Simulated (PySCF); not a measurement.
# Ag, Ag⁺, Ag²⁺: ionisation energies in aug-cc-pVTZ-PP plus 1 even-tempered diffuse shell per l with ECP28, part 2 of 3

Each state of silver is computed at each level; their differences give the ionisation energy. How far do the methods differ?

PySCF 2.14.0; aug-cc-pVTZ-PP plus 1 even-tempered diffuse shell per l with ECP28, scalar relativity through the core potential. The scripts are equivalent inputs of a driver's runs. The steps go on from the part before.

## 3. Ag⁺

UHF:

File input.py:

```python
from pyscf import gto, scf, dft, mp, cc
import basis_set_exchange as bse
txt = bse.get_basis("aug-cc-pVTZ-PP", elements=["Ag"], fmt="nwchem", header=False, augment_diffuse=1)
cut = txt.index("\nECP")
mol = gto.M(atom="Ag 0 0 0", charge=1, spin=0, symmetry="D2h",
            basis=gto.basis.parse(txt[:cut]),
            ecp={"Ag": gto.basis.parse_ecp(txt[cut:])})
mf = scf.UHF(mol)
mf.irrep_nelec = {'Ag': (3, 3), 'B1g': (1, 1), 'B2g': (1, 1), 'B3g': (1, 1), 'B1u': (1, 1), 'B2u': (1, 1), 'B3u': (1, 1)}
mf.kernel()
```

Log:

```text
damping factor = 0
level_shift factor = 0
DIIS = <class 'pyscf.scf.diis.CDIIS'>
diis_start_cycle = 1
diis_space = 10
diis_damp = 0
SCF conv_tol = 1e-09
SCF conv_tol_grad = None
number electrons alpha = 9  beta = 9
cycle= 1 E= -145.82167610485  delta_E= -6.54e-13  |g|= 6.75e-07  |ddm|= 1.29e-06
converged SCF energy = -145.82167610485  <S^2> = -5.3290705e-15  2S+1 = 1
```

CPU time 1.9 s on a shared host, the integrals not counted.

The occupied shells:

| shell | electrons | mean orbital energy (eV) | spread (eV) | rms radius (bohr) |
| --- | --- | --- | --- | --- |
| 4s | 2 | -126.62 | 0 | 0.985 |
| 4p | 6 | -84.524 | 0 | 1.08 |
| 4d | 10 | -21.974 | 0 | 1.51 |

⟨S²⟩ = 0.000, ⟨L²⟩ = 0.00.

Energies and moments cover only the electrons outside the core potential.

LDA:

Changes to input.py:

```diff
@@ -7,3 +7,3 @@
             ecp={"Ag": gto.basis.parse_ecp(txt[cut:])})
-mf = scf.UHF(mol)
+mf = dft.UKS(mol, xc="LDA,VWN")
 mf.irrep_nelec = {'Ag': (3, 3), 'B1g': (1, 1), 'B2g': (1, 1), 'B3g': (1, 1), 'B1u': (1, 1), 'B2u': (1, 1), 'B3u': (1, 1)}
```

Log:

```text
damping factor = 0
level_shift factor = 0
DIIS = <class 'pyscf.scf.diis.CDIIS'>
diis_start_cycle = 1
diis_space = 10
diis_damp = 0
SCF conv_tol = 1e-09
SCF conv_tol_grad = None
number electrons alpha = 9  beta = 9
XC functionals = LDA,VWN
    P. A. M. Dirac.,  Math. Proc. Cambridge Philos. Soc. 26, 376 (1930)
    F. Bloch.,  Z. Phys. 57, 545 (1929)
    S. H. Vosko, L. Wilk, and M. Nusair.,  Can. J. Phys. 58, 1200 (1980)
cycle= 1 E= -146.33030606193  delta_E= 0.00228  |g|= 0.239  |ddm|= 0.254
cycle= 2 E= -146.311783780792  delta_E= 0.0185  |g|= 0.38  |ddm|= 0.238
cycle= 3 E= -146.344931226611  delta_E= -0.0331  |g|= 0.0138  |ddm|= 0.143
cycle= 4 E= -146.344990703892  delta_E= -5.95e-05  |g|= 0.000529  |ddm|= 0.00766
cycle= 5 E= -146.34499076464  delta_E= -6.07e-08  |g|= 1.41e-05  |ddm|= 0.000199
cycle= 6 E= -146.34499076469  delta_E= -4.99e-11  |g|= 1.03e-07  |ddm|= 6.15e-06
converged SCF energy = -146.34499076469  <S^2> = -7.1054274e-15  2S+1 = 1
```

It used 1.1 s of CPU time after the integrals (shared host).

PBE:

Changes to input.py:

```diff
@@ -7,3 +7,3 @@
             ecp={"Ag": gto.basis.parse_ecp(txt[cut:])})
-mf = dft.UKS(mol, xc="LDA,VWN")
+mf = dft.UKS(mol, xc="PBE")
 mf.irrep_nelec = {'Ag': (3, 3), 'B1g': (1, 1), 'B2g': (1, 1), 'B3g': (1, 1), 'B1u': (1, 1), 'B2u': (1, 1), 'B3u': (1, 1)}
```

Log:

```text
damping factor = 0
level_shift factor = 0
DIIS = <class 'pyscf.scf.diis.CDIIS'>
diis_start_cycle = 1
diis_space = 10
diis_damp = 0
SCF conv_tol = 1e-09
SCF conv_tol_grad = None
number electrons alpha = 9  beta = 9
XC functionals = PBE
    J. P. Perdew, K. Burke, and M. Ernzerhof.,  Phys. Rev. Lett. 77, 3865 (1996)
    J. P. Perdew, K. Burke, and M. Ernzerhof.,  Phys. Rev. Lett. 78, 1396 (1997)
    J. P. Perdew, K. Burke, and M. Ernzerhof.,  Phys. Rev. Lett. 77, 3865 (1996)
    J. P. Perdew, K. Burke, and M. Ernzerhof.,  Phys. Rev. Lett. 78, 1396 (1997)
cycle= 1 E= -146.62671463159  delta_E= -0.00356  |g|= 0.142  |ddm|= 0.182
cycle= 2 E= -146.619550882697  delta_E= 0.00716  |g|= 0.233  |ddm|= 0.146
cycle= 3 E= -146.632306924974  delta_E= -0.0128  |g|= 0.0109  |ddm|= 0.0864
cycle= 4 E= -146.632343248597  delta_E= -3.63e-05  |g|= 0.000146  |ddm|= 0.0054
cycle= 5 E= -146.632343253538  delta_E= -4.94e-09  |g|= 4.08e-06  |ddm|= 5.96e-05
cycle= 6 E= -146.632343253543  delta_E= -4.77e-12  |g|= 1.34e-08  |ddm|= 1.83e-06
converged SCF energy = -146.632343253543  <S^2> = -5.3290705e-15  2S+1 = 1
```

CPU time 1.6 s on a shared host, the integrals not counted.

PBE0:

Changes to input.py:

```diff
@@ -7,3 +7,3 @@
             ecp={"Ag": gto.basis.parse_ecp(txt[cut:])})
-mf = dft.UKS(mol, xc="PBE")
+mf = dft.UKS(mol, xc="PBE0")
 mf.irrep_nelec = {'Ag': (3, 3), 'B1g': (1, 1), 'B2g': (1, 1), 'B3g': (1, 1), 'B1u': (1, 1), 'B2u': (1, 1), 'B3u': (1, 1)}
```

Log:

```text
damping factor = 0
level_shift factor = 0
DIIS = <class 'pyscf.scf.diis.CDIIS'>
diis_start_cycle = 1
diis_space = 10
diis_damp = 0
SCF conv_tol = 1e-09
SCF conv_tol_grad = None
number electrons alpha = 9  beta = 9
XC functionals = PBE0
    C. Adamo and V. Barone.,  J. Chem. Phys. 110, 6158 (1999)
    M. Ernzerhof and G. E. Scuseria.,  J. Chem. Phys. 110, 5029 (1999)
cycle= 1 E= -146.624218033302  delta_E= -0.00286  |g|= 0.0701  |ddm|= 0.106
cycle= 2 E= -146.623611783607  delta_E= 0.000606  |g|= 0.0899  |ddm|= 0.0606
cycle= 3 E= -146.625420876549  delta_E= -0.00181  |g|= 0.00198  |ddm|= 0.0349
cycle= 4 E= -146.625421944976  delta_E= -1.07e-06  |g|= 0.000121  |ddm|= 0.000929
cycle= 5 E= -146.625421948496  delta_E= -3.52e-09  |g|= 1.64e-07  |ddm|= 4.66e-05
cycle= 6 E= -146.625421948496  delta_E= 5.68e-14  |g|= 1.31e-09  |ddm|= 1.63e-07
converged SCF energy = -146.625421948496  <S^2> = -5.3290705e-15  2S+1 = 1
```

CPU time 2.8 s on a shared host, the integrals not counted.

r2SCAN:

Changes to input.py:

```diff
@@ -7,3 +7,3 @@
             ecp={"Ag": gto.basis.parse_ecp(txt[cut:])})
-mf = dft.UKS(mol, xc="PBE0")
+mf = dft.UKS(mol, xc="R2SCAN")
 mf.irrep_nelec = {'Ag': (3, 3), 'B1g': (1, 1), 'B2g': (1, 1), 'B3g': (1, 1), 'B1u': (1, 1), 'B2u': (1, 1), 'B3u': (1, 1)}
```

Log:

```text
damping factor = 0
level_shift factor = 0
DIIS = <class 'pyscf.scf.diis.CDIIS'>
diis_start_cycle = 1
diis_space = 10
diis_damp = 0
SCF conv_tol = 1e-09
SCF conv_tol_grad = None
number electrons alpha = 9  beta = 9
XC functionals = R2SCAN
    J. W. Furness, A. D. Kaplan, J. Ning, J. P. Perdew, and J. Sun.,  J. Phys. Chem. Lett. 11, 8208-8215 (2020)
    J. W. Furness, A. D. Kaplan, J. Ning, J. P. Perdew, and J. Sun.,  J. Phys. Chem. Lett. 11, 9248-9248 (2020)
    J. W. Furness, A. D. Kaplan, J. Ning, J. P. Perdew, and J. Sun.,  J. Phys. Chem. Lett. 11, 8208-8215 (2020)
    J. W. Furness, A. D. Kaplan, J. Ning, J. P. Perdew, and J. Sun.,  J. Phys. Chem. Lett. 11, 9248-9248 (2020)
cycle= 1 E= -146.668015828345  delta_E= -0.00334  |g|= 0.0601  |ddm|= 0.115
cycle= 2 E= -146.66711066231  delta_E= 0.000905  |g|= 0.0905  |ddm|= 0.0587
cycle= 3 E= -146.669014303521  delta_E= -0.0019  |g|= 0.00399  |ddm|= 0.034
cycle= 4 E= -146.66901874596  delta_E= -4.44e-06  |g|= 1.47e-05  |ddm|= 0.00178
cycle= 5 E= -146.669018746004  delta_E= -4.36e-11  |g|= 1.72e-07  |ddm|= 5.63e-06
converged SCF energy = -146.669018746004  <S^2> = -7.1054274e-15  2S+1 = 1
```

It used 3.7 s of CPU time after the integrals (shared host).

revPBE:

Changes to input.py:

```diff
@@ -7,3 +7,3 @@
             ecp={"Ag": gto.basis.parse_ecp(txt[cut:])})
-mf = dft.UKS(mol, xc="R2SCAN")
+mf = dft.UKS(mol, xc="PBE_R,PBE")
 mf.irrep_nelec = {'Ag': (3, 3), 'B1g': (1, 1), 'B2g': (1, 1), 'B3g': (1, 1), 'B1u': (1, 1), 'B2u': (1, 1), 'B3u': (1, 1)}
```

Log:

```text
damping factor = 0
level_shift factor = 0
DIIS = <class 'pyscf.scf.diis.CDIIS'>
diis_start_cycle = 1
diis_space = 10
diis_damp = 0
SCF conv_tol = 1e-09
SCF conv_tol_grad = None
number electrons alpha = 9  beta = 9
XC functionals = PBE_R,PBE
    Y. Zhang and W. Yang.,  Phys. Rev. Lett. 80, 890 (1998)
    J. P. Perdew, K. Burke, and M. Ernzerhof.,  Phys. Rev. Lett. 77, 3865 (1996)
    J. P. Perdew, K. Burke, and M. Ernzerhof.,  Phys. Rev. Lett. 78, 1396 (1997)
cycle= 1 E= -146.68313149138  delta_E= -0.00395  |g|= 0.123  |ddm|= 0.165
cycle= 2 E= -146.677775336836  delta_E= 0.00536  |g|= 0.202  |ddm|= 0.127
cycle= 3 E= -146.687396565672  delta_E= -0.00962  |g|= 0.01  |ddm|= 0.0747
cycle= 4 E= -146.687427240183  delta_E= -3.07e-05  |g|= 9.82e-05  |ddm|= 0.00488
cycle= 5 E= -146.687427242458  delta_E= -2.27e-09  |g|= 3.24e-07  |ddm|= 4.96e-05
cycle= 6 E= -146.687427242458  delta_E= -1.14e-13  |g|= 7.76e-09  |ddm|= 3.42e-07
converged SCF energy = -146.687427242458  <S^2> = -7.1054274e-15  2S+1 = 1
```

It used 2.1 s of CPU time after the integrals (shared host).

wB97M-V:

Changes to input.py:

```diff
@@ -7,3 +7,3 @@
             ecp={"Ag": gto.basis.parse_ecp(txt[cut:])})
-mf = dft.UKS(mol, xc="PBE_R,PBE")
+mf = dft.UKS(mol, xc="WB97M_V")
 mf.irrep_nelec = {'Ag': (3, 3), 'B1g': (1, 1), 'B2g': (1, 1), 'B3g': (1, 1), 'B1u': (1, 1), 'B2u': (1, 1), 'B3u': (1, 1)}
```

Log:

```text
damping factor = 0
level_shift factor = 0
DIIS = <class 'pyscf.scf.diis.CDIIS'>
diis_start_cycle = 1
diis_space = 10
diis_damp = 0
SCF conv_tol = 1e-09
SCF conv_tol_grad = None
number electrons alpha = 9  beta = 9
XC functionals = WB97M_V
    N. Mardirossian and M. Head-Gordon.,  J. Chem. Phys. 144, 214110 (2016)
NLC functional = WB97M_V
cycle= 1 E= -146.57271565338  delta_E= -0.00538  |g|= 0.0428  |ddm|= 0.124
cycle= 2 E= -146.57276205684  delta_E= -4.64e-05  |g|= 0.039  |ddm|= 0.0296
cycle= 3 E= -146.573081078167  delta_E= -0.000319  |g|= 0.00172  |ddm|= 0.0171
cycle= 4 E= -146.573081748995  delta_E= -6.71e-07  |g|= 3.63e-05  |ddm|= 0.00139
cycle= 5 E= -146.573081750557  delta_E= -1.56e-09  |g|= 2.69e-06  |ddm|= 9.82e-05
cycle= 6 E= -146.573081750566  delta_E= -9.41e-12  |g|= 2.1e-07  |ddm|= 7.51e-06
converged SCF energy = -146.573081750566  <S^2> = -1.0658141e-14  2S+1 = 1
```

CPU time 8.7 s on a shared host, the integrals not counted.

PBEsol:

Changes to input.py:

```diff
@@ -7,3 +7,3 @@
             ecp={"Ag": gto.basis.parse_ecp(txt[cut:])})
-mf = dft.UKS(mol, xc="WB97M_V")
+mf = dft.UKS(mol, xc="PBEsol")
 mf.irrep_nelec = {'Ag': (3, 3), 'B1g': (1, 1), 'B2g': (1, 1), 'B3g': (1, 1), 'B1u': (1, 1), 'B2u': (1, 1), 'B3u': (1, 1)}
```

Log:

```text
damping factor = 0
level_shift factor = 0
DIIS = <class 'pyscf.scf.diis.CDIIS'>
diis_start_cycle = 1
diis_space = 10
diis_damp = 0
SCF conv_tol = 1e-09
SCF conv_tol_grad = None
number electrons alpha = 9  beta = 9
XC functionals = PBEsol
    J. P. Perdew, A. Ruzsinszky, G. I. Csonka, O. A. Vydrov, G. E. Scuseria, L. A. Constantin, X. Zhou, and K. Burke.,  Phys. Rev. Lett. 100, 136406 (2008)
    J. P. Perdew, A. Ruzsinszky, G. I. Csonka, O. A. Vydrov, G. E. Scuseria, L. A. Constantin, X. Zhou, and K. Burke.,  Phys. Rev. Lett. 100, 136406 (2008)
cycle= 1 E= -146.428827294603  delta_E= -0.00092  |g|= 0.181  |ddm|= 0.197
cycle= 2 E= -146.418266574711  delta_E= 0.0106  |g|= 0.288  |ddm|= 0.18
cycle= 3 E= -146.437401559076  delta_E= -0.0191  |g|= 0.0108  |ddm|= 0.108
cycle= 4 E= -146.43743669911  delta_E= -3.51e-05  |g|= 0.000243  |ddm|= 0.00553
cycle= 5 E= -146.437436711875  delta_E= -1.28e-08  |g|= 6.34e-07  |ddm|= 0.000102
cycle= 6 E= -146.437436711875  delta_E= -3.41e-13  |g|= 1.52e-08  |ddm|= 2.56e-07
converged SCF energy = -146.437436711875  <S^2> = -3.5527137e-15  2S+1 = 1
```

It used 2.3 s of CPU time after the integrals (shared host).

MP2 (valence):

Changes to input.py:

```diff
@@ -7,4 +7,5 @@
             ecp={"Ag": gto.basis.parse_ecp(txt[cut:])})
-mf = dft.UKS(mol, xc="PBEsol")
+mf = scf.UHF(mol)
 mf.irrep_nelec = {'Ag': (3, 3), 'B1g': (1, 1), 'B2g': (1, 1), 'B3g': (1, 1), 'B1u': (1, 1), 'B2u': (1, 1), 'B3u': (1, 1)}
 mf.kernel()
+mp.UMP2(mf, frozen=4).kernel()
```

This step left no log, only its results.

CPU time 1.9 s on a shared host, the integrals not counted.

With 10 electrons correlated, the MP2 correlation energy is -0.37155 hartree (-0.13247 same spin, -0.23908 opposite spin); the SCS form gives -0.33105. Largest pairs of shells: 4d-4d -0.3715.

Radial density 4πr²ρ of Ag⁺ at UHF, the electrons outside the core potential:

```
r (bohr)   density
  0.0180  1.31e-05
  0.0304  3.28e-05
  0.0511  7.87e-05
  0.0859  0.000338
   0.144   0.00369
   0.243    0.0589
   0.409      1.37
   0.687      13.7
    1.16      15.0
    1.94      3.28
    3.27     0.247
    5.50   0.00293
```

(Continued in part 3 of 3.)
